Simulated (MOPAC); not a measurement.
# PM3 run of NaBr (SMILES [Na][Br])

Aim: a geometry optimisation of NaBr. 

The results are computed with MOPAC 23.2.5.

4 further runs of the same task are left out: 4 set aside as unsound or not needed.

**Experimental background.**

Huber and Herzberg, Constants of Diatomic Molecules quotes, for the gas: bond length 2.50204 Å.

How close the calculation comes is told below.

## 1. The system as given

NaBr has 2 atoms, charge 0, and is taken as a singlet. SMILES: `[Na][Br]`. All atoms were displaced at random from a relaxed shape. The run starts from this shape.

Bond lengths: Na1–Br2 2.509 Å.

## 2. A geometry optimisation at PM3

Input file calc.mop:

```
PM3 MULLIK GNORM=0.01 DISP CYCLES=300 SINGLET GRADIENTS AUX(PRECISION=9) THREADS=1
BrNa, PM3

Na     1.057473 1    -0.393059 1     0.535300 1
Br    -1.067361 1     0.386143 1    -0.548897 1
```

Launch:

```sh
mopac calc.mop
```

calc.out:

```text
MOPAC v23.2.5
PM3 CALCULATION RESULTS
[...]
 *  GNORM      - EXIT WHEN GRADIENT NORM DROPS BELOW 0.010
[...]
           Empirical Formula: Na Br  =     2 atoms
      MOLECULAR POINT GROUP   :   C*v
[...]
 CYCLE:     1 TIME:   0.000 TIME LEFT:  2.00D  GRAD.:     0.942 HEAT: -37.63219
[...]
 CYCLE:     3 TIME:   0.008 TIME LEFT:  2.00D  GRAD.:     0.004 HEAT: -37.63407
[...]
     SCF FIELD WAS ACHIEVED
[...]
                              SUM =        -37.63407 KCAL/MOL = FINAL HEAT OF FORMATION
          TOTAL ENERGY            =       -361.45777 EV
          ELECTRONIC ENERGY       =       -397.40111 EV
          CORE-CORE REPULSION     =         35.94334 EV
          COSMO AREA              =        112.20 SQUARE ANGSTROMS
          COSMO VOLUME            =        104.91 CUBIC ANGSTROMS
          GRADIENT NORM           =          0.00361          =       0.00255 PER ATOM
          IONIZATION POTENTIAL    =         10.603129 EV
          HOMO LUMO ENERGIES (EV) =        -10.603  0.410
          NO. OF FILLED LEVELS    =          4
          MOLECULAR WEIGHT        =        102.8938         POINT GROUP:  C*v
[...]
                             CARTESIAN COORDINATES
   1   Na        1.056169999    -0.392087489     0.531960452
   2   Br       -1.066057999     0.385171489    -0.545557452
           Empirical Formula: Na Br  =     2 atoms
      MOLECULAR POINT GROUP   :   C*v
[...]
              NET ATOMIC CHARGES AND DIPOLE CONTRIBUTIONS
  ATOM NO.   TYPE          CHARGE      No. of ELECS.   s-Pop       p-Pop
    1         Na           0.645555        0.3544     0.01522     0.33923
    2         Br          -0.645555        7.6456     1.84642     5.79913
 DIPOLE           X         Y         Z       TOTAL
 POINT-CHG.     6.580    -2.410     3.341     7.764
 HYBRID         0.210    -0.077     0.106     0.247
 SUM            6.790    -2.487     3.447     8.011
[...]
 * JOB ENDED NORMALLY *
[...]
```

Run time: 0.04 s. Hardware: 1 thread of Arm Neoverse N1, shared host.

The path in brief:

```
step  energy from the first frame kept (eV)  largest force (eV/Å)
   0                                 0.0000                0.0289
   1                                -0.0001                0.0164
   2                                -0.0001                0.0001
```

After the run. Bond lengths: Na1–Br2 2.504 Å.

## 3. Results

Level: PM3.

```
               quantity           value
total energy at the end    -13.28333 Eh
          dipole moment          8.01 D
            HOMO energy       -10.60 eV
            LUMO energy         0.41 eV
          HOMO–LUMO gap        11.01 eV
            bond length         2.504 Å
      heat of formation  -37.6 kcal/mol
```

**Reading.** At the final geometry: Bond lengths: Na1–Br2 2.504 Å. The optimisation took 2 steps and changed the energy by -0.000 eV. Experiment gives 2.502 Å for the bond length (Huber and Herzberg, Constants of Diatomic Molecules), so the computed value is 0.002 Å (0.1 %) too high.
